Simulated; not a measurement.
# Zr3TiO8: properties of a relaxed candidate, part 2 of 4

Aim: for this structure of Zr3TiO8, compute bands, density of states and charges, tighten the relaxation and compute its phonons.

DFT PBE, scalar-relativistic, plane waves, PAW. Earlier steps stand in the parts before.

## 4. Relaxing to 0.001 eV/Å, on the response runs' mesh and smearing

The input, input.yaml:

```yaml
crystal:
  lattice:
    - [3.4141523478, -3.4227451963, 0.0]
    - [3.4141523478, 3.4227451963, 0.0]
    - [0.0, 0.0, 6.3906477599]
  atoms:
    - { symbol: Zr, position: [0.5, 0.5, 0.5] }
    - { symbol: Zr, position: [0.0, 0.0, 0.2450962793] }
    - { symbol: Zr, position: [0.0, 0.0, 0.7549037207] }
    - { symbol: Ti, position: [0.5, 0.5, 0.0] }
    - { symbol: O, position: [0.3103877154, 0.6896122846, 0.236577923] }
    - { symbol: O, position: [0.3103877154, 0.6896122846, 0.763422077] }
    - { symbol: O, position: [0.7955635539, 0.7955635539, 0.0] }
    - { symbol: O, position: [0.8059116048, 0.8059116048, 0.5] }
    - { symbol: O, position: [0.2044364461, 0.2044364461, 0.0] }
    - { symbol: O, position: [0.1940883952, 0.1940883952, 0.5] }
    - { symbol: O, position: [0.6896122846, 0.3103877154, 0.236577923] }
    - { symbol: O, position: [0.6896122846, 0.3103877154, 0.763422077] }
basis:
  ecutwfc: 420
kpoints:
  mp_grid: { grid: [6, 6, 4] }
hamiltonian:
  xc: pbe
scf:
  occupations: { method: fixed }
output:
  forces: true
  stress: true
  eigenvalues: true
relax:
  adjacent_minimum: "off"
  f_tol: 0.001
  max_steps: 60
  cell: { stress_tol: 0.01 }
```

Command:

```sh
> dft run input.yaml --threads 1 --pin off --max-ram 2560MiB --backend cpu --events-out ev --progress --plain --runs-dir out
```

What it wrote:

```text
Warning: RAYON_NUM_THREADS=1 ignored (pool sized by the plan → 1); use --threads N
Engine: dft, aarch64-unknown-linux-gnu
Pseudopotentials: kind: paw
Pseudopotential: Zr, paw, valence charge 12, recommended cutoff 420 eV (normal), Zr.paw
Pseudopotential: Ti, paw, valence charge 12, recommended cutoff 420 eV (normal), Ti.paw
Pseudopotential: O, paw, valence charge 6, recommended cutoff 420 eV (normal), O.paw
Functional definition: PBE
  parameter kappa = 0.804
  parameter beta = 0.06672455060314922
  exchange = pbe_x(kappa = kappa, mu = beta*pi^2/3)
  correlation = pbe_c(beta = beta)
Crystal: 12 atoms, lattice volume = 149.359 Å³
Basis set: ecut = 420 eV, 2905 PW (Γ), exchange–correlation on 72×72×90 points (8 copies of the dense FFT grid, shifted against one another)
Bands: 60, of which v1, the nominal top of the filled ones, is band 48 counted from 1 (47 counted from 0)
Symmetry: 8 space group operations
Space group: Cmmm (ITA 65), of the structure as read, at distance tolerance 5.3e-5 Å
k-points: 39 of 144
Non-local potential: Zr, projectors of the file, l = 0: 3, l = 1: 2, l = 2: 2, l = 3: 2
Non-local potential: Ti, projectors of the file, l = 0: 3, l = 1: 2, l = 2: 3, l = 3: 1
Non-local potential: O, projectors of the file, l = 0: 2, l = 1: 2, l = 2: 1
PAW form: soft (Blöchl's): semilocal exchange-correlation on the pseudo side does not see the compensation charge
PAW one-centre angular grid: Zr, 590 points (default); XC on 64 Gauss nodes
PAW one-centre angular grid: Ti, 590 points (default); XC on 64 Gauss nodes
PAW one-centre angular grid: O, 110 points (default); XC on 64 Gauss nodes
Initial density: superposition of atomic densities (neutral atoms: chi_scale 0, normalization atom), corrected by the library's trained network
Initial wavefunctions: pseudopotential atomic-orbital guess
Functional: x = pbe(κ = 0.804, μ = 0.2195149727645171), c = pbe(β = 0.06672455060314922)
SCF iter   1: F=—  HF=-19610.113238 eV  |F-HF|=—  |Δ(HF+E_count)|=         —  Δρ=2.40e-3  dr2=6.86e-3  ethr=1.77e-3  ⟨swp⟩=3.1  Hψ=7723  notcnv=0  defer=326
preconditioner: auto → Resta (q_TF=auto, 2.535 Å⁻¹)  ε∞=4.5  [insulator: Δε(μ)=2.560 eV  Ē_g=14.643 eV  n_scr=36 (ndim 8)  ℏωp=27.5 eV  f_vac=0.027  ε∞_Penn≈4.5]
SCF iter   2: F=—  HF=-19610.112267 eV  |F-HF|=—  |Δ(HF+E_count)|=   9.71e-4  Δρ=1.20e-3  dr2=1.31e-3  ethr=7.15e-6  ⟨swp⟩=2.0  Hψ=4606  notcnv=0  defer=388
SCF iter   3: F=—  HF=-19610.112535 eV  |F-HF|=—  |Δ(HF+E_count)|=   2.68e-4  Δρ=5.61e-4  dr2=3.93e-4  ethr=1.37e-6  ⟨swp⟩=2.0  Hψ=3118  notcnv=0  defer=389
SCF iter   4: F=—  HF=-19610.112626 eV  |F-HF|=—  |Δ(HF+E_count)|=   9.06e-5  Δρ=2.19e-4  dr2=8.33e-5  ethr=4.09e-7  ⟨swp⟩=2.0  Hψ=3846  notcnv=0  defer=382
SCF iter   5: F=—  HF=-19610.112629 eV  |F-HF|=—  |Δ(HF+E_count)|=   3.85e-6  Δρ=8.20e-5  dr2=8.77e-6  ethr=8.67e-8  ⟨swp⟩=2.0  Hψ=3887  notcnv=0  defer=315
SCF iter   6: F=—  HF=-19610.112633 eV  |F-HF|=—  |Δ(HF+E_count)|=   3.06e-6  Δρ=3.83e-5  dr2=1.95e-6  ethr=9.14e-9  ⟨swp⟩=2.0  Hψ=3295  notcnv=0  defer=304
SCF iter   7: F=—  HF=-19610.112633 eV  |F-HF|=—  |Δ(HF+E_count)|=   9.15e-8  Δρ=1.06e-5  dr2=1.30e-7  ethr=2.03e-9  ⟨swp⟩=2.0  Hψ=3222  notcnv=0  defer=301
SCF iter   8: F=-19610.112633 eV  HF=-19610.112633 eV  |F-HF|=6.00e-9  |Δ(HF+E_count)|=   1.42e-7  Δρ=3.60e-6  dr2=1.71e-8  ethr=1.04e-10  ⟨swp⟩=10.8  Hψ=10205  notcnv=0
SCF 1 converged in 8 iterations: F = -19610.112633 eV  dr2 = 1.71e-8
relax step   1: F+E_penalty+E_count = -19610.11263278 eV  Δ(F+E_penalty+E_count) = +0.000e0 eV  max|allowed force component| = 6.909e-3 eV/Å  Δτ_max = 0.0000 Å  P = -0.003 GPa  Ω = 149.359 Å³  (8 SCF iters, dr2 threshold 1.00e-7 eV, accepted)
Crystal: 12 atoms, lattice volume = 149.358 Å³
Basis set: ecut = 420 eV, 2901 PW (Γ), exchange–correlation on 72×72×90 points (8 copies of the dense FFT grid, shifted against one another)
Initial density: handed on by an earlier stage of this run
Initial wavefunctions: those handed on with the density
iter 1 solved again at ethr=1.19e-9 eV; its pass at ethr=3.10e-3 eV (dr2=1.14e-6 eV) is discarded
SCF iter   1: F=—  HF=-19610.112637 eV  |F-HF|=—  |Δ(HF+E_count)|=         —  Δρ=3.15e-5  dr2=1.11e-6  ethr=1.19e-9  ⟨swp⟩=2.9  Hψ=8570  notcnv=0  defer=152
preconditioner: auto → Resta (q_TF=auto, 2.535 Å⁻¹)  ε∞=4.5  [insulator: Δε(μ)=2.552 eV  Ē_g=14.630 eV  n_scr=36 (ndim 8)  ℏωp=27.5 eV  f_vac=0.026  ε∞_Penn≈4.5]
SCF iter   2: F=—  HF=-19610.112639 eV  |F-HF|=—  |Δ(HF+E_count)|=   2.68e-6  Δρ=1.46e-5  dr2=2.11e-7  ethr=1.16e-9  ⟨swp⟩=2.0  Hψ=3261  notcnv=0  defer=152
SCF iter   3: F=—  HF=-19610.112639 eV  |F-HF|=—  |Δ(HF+E_count)|=   1.18e-8  Δρ=7.51e-6  dr2=6.15e-8  ethr=2.20e-10  ⟨swp⟩=2.0  Hψ=3179  notcnv=0  defer=152
SCF iter   4: F=—  HF=-19610.112639 eV  |F-HF|=—  |Δ(HF+E_count)|=   2.24e-9  Δρ=2.20e-6  dr2=8.58e-9  ethr=6.40e-11  ⟨swp⟩=2.0  Hψ=3223  notcnv=0  defer=152
SCF iter   5: F=—  HF=-19610.112639 eV  |F-HF|=—  |Δ(HF+E_count)|=   1.48e-9  Δρ=1.56e-6  dr2=3.77e-9  ethr=3.11e-12  ⟨swp⟩=8.6  Hψ=10773  notcnv=0
SCF iter   6: F=-19610.112639 eV  HF=-19610.112639 eV  |F-HF|=1.38e-10  |Δ(HF+E_count)|=  6.91e-11  Δρ=4.80e-7  dr2=3.97e-10  ethr=3.11e-12  ⟨swp⟩=4.0  Hψ=7185  notcnv=0
SCF 2 converged in 6 iterations: F = -19610.112639 eV  dr2 = 3.97e-10
relax step   2: F+E_penalty+E_count = -19610.11263918 eV  Δ(F+E_penalty+E_count) = -6.395e-6 eV  max|allowed force component| = 3.193e-3 eV/Å  Δτ_max = 0.0002 Å  P = +0.004 GPa  Ω = 149.358 Å³  energy of the carried Pulay correction = +5.563e-6 eV  (6 SCF iters, dr2 threshold 2.98e-9 eV, accepted)
Crystal: 12 atoms, lattice volume = 149.360 Å³
iter 1 solved again at ethr=1.64e-10 eV; its pass at ethr=3.10e-3 eV (dr2=1.57e-7 eV) is discarded
SCF iter   1: F=—  HF=-19610.112631 eV  |F-HF|=—  |Δ(HF+E_count)|=         —  Δρ=1.38e-5  dr2=1.29e-7  ethr=1.64e-10  ⟨swp⟩=3.0  Hψ=8999  notcnv=0
preconditioner: auto → Resta (q_TF=auto, 2.535 Å⁻¹)  ε∞=4.5  [insulator: Δε(μ)=2.553 eV  Ē_g=14.629 eV  n_scr=36 (ndim 8)  ℏωp=27.5 eV  f_vac=0.026  ε∞_Penn≈4.5]
SCF iter   2: F=—  HF=-19610.112634 eV  |F-HF|=—  |Δ(HF+E_count)|=   3.13e-6  Δρ=6.89e-6  dr2=2.96e-8  ethr=1.34e-10  ⟨swp⟩=2.0  Hψ=3548  notcnv=0
SCF iter   3: F=—  HF=-19610.112634 eV  |F-HF|=—  |Δ(HF+E_count)|=   4.26e-9  Δρ=3.27e-6  dr2=8.59e-9  ethr=3.08e-11  ⟨swp⟩=2.0  Hψ=3013  notcnv=0
SCF iter   4: F=-19610.112634 eV  HF=-19610.112634 eV  |F-HF|=1.42e-10  |Δ(HF+E_count)|=   1.95e-9  Δρ=6.51e-7  dr2=6.68e-10  ethr=1.11e-12  ⟨swp⟩=5.7  Hψ=11727  notcnv=0
SCF 3 converged in 4 iterations: F = -19610.112634 eV  dr2 = 6.68e-10
relax step   3: F+E_penalty+E_count = -19610.11263376 eV  Δ(F+E_penalty+E_count) = +5.412e-6 eV  max|allowed force component| = 1.634e-3 eV/Å  Δτ_max = 0.0001 Å  P = -0.000 GPa  Ω = 149.360 Å³  energy of the carried Pulay correction = -1.775e-6 eV  (4 SCF iters, dr2 threshold 1.06e-9 eV, accepted)
Crystal: 12 atoms, lattice volume = 149.362 Å³
iter 1 solved again at ethr=2.27e-10 eV; its pass at ethr=3.10e-3 eV (dr2=2.18e-7 eV) is discarded
SCF iter   1: F=—  HF=-19610.112624 eV  |F-HF|=—  |Δ(HF+E_count)|=         —  Δρ=1.17e-5  dr2=2.33e-7  ethr=2.27e-10  ⟨swp⟩=2.0  Hψ=7323  notcnv=0
SCF iter   2: F=—  HF=-19610.112627 eV  |F-HF|=—  |Δ(HF+E_count)|=   3.25e-6  Δρ=6.39e-6  dr2=6.65e-8  ethr=2.27e-10  ⟨swp⟩=2.0  Hψ=3327  notcnv=0
SCF iter   3: F=—  HF=-19610.112627 eV  |F-HF|=—  |Δ(HF+E_count)|=   1.05e-8  Δρ=5.05e-6  dr2=3.89e-8  ethr=6.92e-11  ⟨swp⟩=2.0  Hψ=3337  notcnv=0
SCF iter   4: F=—  HF=-19610.112627 eV  |F-HF|=—  |Δ(HF+E_count)|=   6.96e-9  Δρ=9.12e-7  dr2=9.01e-10  ethr=4.05e-11  ⟨swp⟩=2.0  Hψ=3050  notcnv=0
SCF iter   5: F=—  HF=-19610.112627 eV  |F-HF|=—  |Δ(HF+E_count)|=  1.20e-10  Δρ=4.21e-7  dr2=2.35e-10  ethr=1.00e-12  ⟨swp⟩=7.6  Hψ=10055  notcnv=0
SCF iter   6: F=-19610.112627 eV  HF=-19610.112627 eV  |F-HF|=3.64e-12  |Δ(HF+E_count)|=  2.18e-11  Δρ=1.44e-7  dr2=2.51e-11  ethr=1.00e-12  ⟨swp⟩=4.0  Hψ=7297  notcnv=0
SCF 4 converged in 6 iterations: F = -19610.112627 eV  dr2 = 2.51e-11
relax step   4: F+E_penalty+E_count = -19610.11262687 eV  Δ(F+E_penalty+E_count) = +6.899e-6 eV  max|allowed force component| = 3.023e-4 eV/Å  Δτ_max = 0.0001 Å  P = -0.001 GPa  Ω = 149.362 Å³  energy of the carried Pulay correction = -8.973e-6 eV  (6 SCF iters, dr2 threshold 1.67e-10 eV, accepted)
Initial wavefunctions: pseudopotential atomic-orbital guess (no wavefunctions were taken with the density)
iter 1 solved again at ethr=5.75e-9 eV; its pass at ethr=3.10e-3 eV (dr2=5.52e-6 eV) is discarded
SCF iter   1: F=—  HF=-19610.112627 eV  |F-HF|=—  |Δ(HF+E_count)|=         —  Δρ=1.39e-6  dr2=4.27e-10  ethr=5.75e-9  ⟨swp⟩=3.9  Hψ=14332  notcnv=0  defer=390
preconditioner: auto → Resta (q_TF=auto, 2.535 Å⁻¹)  ε∞=4.5  [insulator: Δε(μ)=2.553 eV  Ē_g=14.633 eV  n_scr=36 (ndim 8)  ℏωp=27.5 eV  f_vac=0.026  ε∞_Penn≈4.5]
SCF iter   2: F=—  HF=-19610.112630 eV  |F-HF|=—  |Δ(HF+E_count)|=   3.30e-6  Δρ=6.88e-7  dr2=1.28e-10  ethr=1.00e-12  ⟨swp⟩=3.0  Hψ=5782  notcnv=0  defer=390
SCF iter   3: F=—  HF=-19610.112630 eV  |F-HF|=—  |Δ(HF+E_count)|=  1.64e-10  Δρ=4.45e-7  dr2=4.48e-11  ethr=1.00e-12  ⟨swp⟩=1.0  Hψ=2090  notcnv=0  defer=390
SCF iter   4: F=—  HF=-19610.112630 eV  |F-HF|=—  |Δ(HF+E_count)|=  1.53e-10  Δρ=1.75e-7  dr2=3.70e-11  ethr=1.00e-12  ⟨swp⟩=1.0  Hψ=2091  notcnv=0  defer=390
SCF iter   5: F=-19610.112630 eV  HF=-19610.112630 eV  |F-HF|=1.09e-11  |Δ(HF+E_count)|=    0.00e0  Δρ=2.71e-8  dr2=9.73e-13  ethr=1.00e-12  ⟨swp⟩=11.7  Hψ=12775  notcnv=0
SCF 5 converged in 5 iterations: F = -19610.112630 eV  dr2 = 9.73e-13
relax step   5: F+E_penalty+E_count = -19610.11263019 eV  Δ(F+E_penalty+E_count) = -3.326e-6 eV  max|allowed force component| = 2.885e-4 eV/Å  Δτ_max = 0.0000 Å  P = -0.001 GPa  Ω = 149.362 Å³  stress off target by 8.51e-3 GPa  SCF on the basis re-selected at this cell (its energy is not comparable with the rows above)  (5 SCF iters)
basis re-selected at this cell: Δ(F+E_penalty+E_count) = -3.326e-6 eV, ΔP = +0.000 GPa vs the last step (what re-selecting the basis moved, of the pressure what is left beyond the Pulay correction that the steps carried, after the strain that the cell walked since its last selection, with what the two solves' SCF thresholds leave and, on support functions, any second-order correction that the steps lacked; it is no measure of the basis error at this ecutwfc). This SCF's stress stands 8.51e-3 GPa from its target on what of the cell is left free (relax.cell.stress_tol is 1.00e-2 GPa) and its largest allowed force component is 2.89e-4 eV/Å (relax.f_tol is 1.00e-3 eV/Å): within both
SCF converged after 5 iterations
Free energy (F): -19610.112630 eV
Harris-Foulkes:  -19610.112630 eV  (|F-HF|=1.09e-11)
Internal energy: -19610.112630 eV  (E = F + TS)
E sigma→0 (E₀):  -19610.112630 eV
Fermi energy:    8.873742 eV
--- Per-component energies (eV) ---
  E_band       = -595.189833
  E_kinetic    = 2677.024770
  E_local      = -5808.199910  (includes V_loc(G=0)·N_el)
  E_nonlocal   = 611.290512
  E_hartree    = 2033.234914
  E_xc         = -1178.701148
  E_vxc        = -1455.357008  (∫ρ·V_xc dr)
  E_paw        = -11166.570572  (= ΣΔE_a)
  E_vpaw       = -686.438079  (= ΣTr[D̂ρ^β])
  E_aug_tail   = 0.020052  (compensation charges beyond the density's cutoff)
  E_ewald      = -6778.211248
  E_smearing   = -0.000000  (= −TS)
  E_closure    = -0.000000  (closes the sum)
  Σ components = -19610.112630   (vs F -19610.112630, Δ=0.00e0)
--- Forces (eV/Å), atoms counted from 1 ---
  atom   1  Zr     0.00000000     0.00000000     0.00000000
  atom   2  Zr    -0.00000000    -0.00000000    -0.00013528
  atom   3  Zr     0.00000000     0.00000000     0.00013528
  atom   4  Ti     0.00000000    -0.00000000     0.00000000
  atom   5  O     -0.00000000    -0.00007543     0.00028852
  atom   6  O     -0.00000000    -0.00007543    -0.00028852
  atom   7  O      0.00002619     0.00000000    -0.00000000
  atom   8  O      0.00008618     0.00000000    -0.00000000
  atom   9  O     -0.00002619    -0.00000000     0.00000000
  atom  10  O     -0.00008618    -0.00000000     0.00000000
  atom  11  O      0.00000000     0.00007543     0.00028852
  atom  12  O      0.00000000     0.00007543    -0.00028852
  max |Σ_I F_I| component: 5.20e-18 eV/Å
--- Stress (GPa, compression-positive) ---
        0.003613      -0.000000       0.000000
       -0.000000       0.002082       0.000000
        0.000000       0.000000      -0.008506
  P = ⅓ Tr σ = -0.0009 GPa (-0.009 kbar)
--- Band table (eV; the first three rows and the last of 39) ---
  k-point 0: bands = ["-47.9853", "-38.9742", "-38.8774", "-38.8156", "-24.2485", "-24.1857", "-24.1740", "-17.6283", "-17.3260", "-17.2351", "-17.1866", "-17.0013", "-16.9639", "-16.9301", "-16.8840", "-16.7039", "-8.5110", "-7.9363", "-7.6711", "-7.3729", "-7.2862", "-7.0547", "-6.7861", "-6.7486", "3.7872", "3.9248", "4.5981", "4.8781", "5.0856", "5.2740", "5.3447", "5.7054", "5.7344", "5.8435", "5.8769", "6.3043", "6.6675", "6.8894", "6.9176", "6.9994", "7.1403", "7.3007", "7.6137", "8.0692", "8.1007", "8.3166", "8.3947", "8.8737", "11.4786", "11.7243", "11.8356", "12.1159", "12.8877", "13.2727", "13.3416", "13.6024", "13.8741", "13.9989", "14.2302", "14.3054"]
  k-point 1: bands = ["-47.9853", "-38.9740", "-38.8690", "-38.8243", "-24.2466", "-24.1856", "-24.1740", "-17.5066", "-17.3023", "-17.2315", "-17.1954", "-17.0173", "-16.9854", "-16.9132", "-16.8956", "-16.8522", "-8.3359", "-7.8190", "-7.5393", "-7.4801", "-7.2983", "-7.1328", "-6.8875", "-6.8645", "4.0187", "4.0953", "4.7518", "4.8482", "5.1409", "5.2071", "5.3363", "5.5731", "5.5836", "5.5958", "5.9014", "6.0789", "6.7483", "6.9221", "7.0321", "7.1945", "7.2990", "7.6172", "7.6602", "7.6655", "7.9738", "8.0932", "8.2460", "8.7864", "11.6253", "11.6381", "11.9135", "12.2774", "12.9573", "13.1061", "13.2317", "13.7666", "13.7727", "13.9226", "13.9815", "14.5174"]
  k-point 2: bands = ["-47.9853", "-38.9739", "-38.8534", "-38.8404", "-24.2446", "-24.1856", "-24.1740", "-17.2737", "-17.2423", "-17.2276", "-17.1914", "-17.1556", "-17.0403", "-17.0002", "-16.9052", "-16.9031", "-7.9668", "-7.8620", "-7.6443", "-7.2746", "-7.2197", "-7.2142", "-7.1730", "-6.9937", "4.3919", "4.5693", "4.5749", "4.7854", "5.0329", "5.1801", "5.2219", "5.3468", "5.4822", "5.4857", "5.9944", "6.2442", "6.6365", "6.7879", "7.1623", "7.3491", "7.4252", "7.4398", "7.6083", "7.8365", "7.8868", "7.9197", "8.2146", "8.5676", "11.5551", "11.7214", "11.9978", "12.4842", "12.9770", "13.0253", "13.2461", "13.5142", "13.6642", "13.6691", "14.3497", "14.6607"]
  k-point 38: bands = ["-47.9852", "-38.9725", "-38.8531", "-38.8413", "-24.2445", "-24.1865", "-24.1752", "-17.2979", "-17.2507", "-17.2285", "-17.2010", "-17.1536", "-17.0466", "-17.0091", "-16.8952", "-16.8937", "-7.7586", "-7.7147", "-7.6510", "-7.3495", "-7.2911", "-7.2668", "-7.2309", "-7.0452", "4.4658", "4.5006", "4.5570", "4.7113", "4.7883", "4.8339", "5.0058", "5.0669", "6.3866", "6.4568", "6.4891", "6.6665", "6.8854", "7.1494", "7.1900", "7.1956", "7.2705", "7.4160", "7.4796", "7.5048", "7.5407", "7.8659", "7.9469", "7.9763", "11.7194", "11.8182", "12.0581", "12.5791", "13.1647", "13.3250", "13.4121", "13.6307", "13.6510", "13.6528", "13.8932", "13.9285"]
--- Relaxed structure (4 steps of the walk, 4 accepted, 1 SCFs on fresh bases) ---
  F+E_penalty+E_count = -19610.11263019 eV   max|allowed force component| = 2.885e-4 eV/Å   (the final SCF, on the basis selected at the relaxed cell)
  cell:  # Å, volume = 149.3616 Å³
    - [3.4143426007602233, -3.422867928574115, 3.868451628821809e-21]
    - [3.4143426007602233, 3.422867928574115, 3.868451628823113e-21]
    - [7.241010130068242e-21, 1.217868942959081e-33, 6.3901611998831145]
  atoms:
    - { symbol: Zr, position: [0.49999999999999994, 0.49999999999999994, 0.49999999999999994] }
    - { symbol: Zr, position: [9.182784434026022e-22, 9.182784434025988e-22, 0.2450738288385759] }
    - { symbol: Zr, position: [-1.414467752470839e-21, -1.4144677524708354e-21, 0.754926171161424] }
    - { symbol: Ti, position: [0.49999999999999994, 0.49999999999999994, -3.7553731234355147e-22] }
    - { symbol: O, position: [0.31037735932414134, 0.6896226406758585, 0.23656931943894832] }
    - { symbol: O, position: [0.31037735932414134, 0.6896226406758585, 0.7634306805610517] }
    - { symbol: O, position: [0.795588822464367, 0.795588822464367, -1.8742859928268774e-21] }
    - { symbol: O, position: [0.8058943122032292, 0.8058943122032292, 0.49999999999999994] }
    - { symbol: O, position: [0.2044111775356329, 0.2044111775356329, 1.1232113681397743e-21] }
    - { symbol: O, position: [0.19410568779677073, 0.19410568779677073, 0.49999999999999994] }
    - { symbol: O, position: [0.6896226406758585, 0.31037735932414134, 0.23656931943894832] }
    - { symbol: O, position: [0.6896226406758585, 0.31037735932414134, 0.7634306805610517] }
```

It took 2.2 min on 1 thread of Arm Neoverse V2, shared host; peak memory 0.57 GiB.

Step by step:

| step | energy from step 1 (eV/cell) | largest force component (eV/Å) | pressure (GPa) | volume (Å³) |
| --- | --- | --- | --- | --- |
| 1 | 0.0000 | 0.0069 | 0.00 | 149.36 |
| 2 | 0.0000 | 0.0032 | 0.00 | 149.36 |
| 3 | 0.0000 | 0.0016 | 0.00 | 149.36 |
| 4 | 0.0000 | 0.0003 | 0.00 | 149.36 |
| 5 | 0.0000 | 0.0003 | 0.00 | 149.36 |

Step 1 is the start. Step 5 repeats the geometry before it on a plane-wave basis chosen anew for that cell, so its energy need not be comparable with the rows above.

Lengths and angles in the start's conventional setting:

|  | before | after | change |
| --- | --- | --- | --- |
| a (Å) | 6.828 | 6.829 | 0.0 % |
| b (Å) | 6.845 | 6.846 | 0.0 % |
| c (Å) | 6.391 | 6.390 | 0.0 % |
| volume (Å³/atom) | 12.45 | 12.45 | 0.0 % |
| shortest distance (Å) | 1.993 | 1.993 | 0.0 % |
| space group (0.01 Å) | Cmmm | Cmmm | same |

The run keeps the 8 symmetry operations of the start, so it could not have lowered the symmetry.

[end of part 2 of 4]
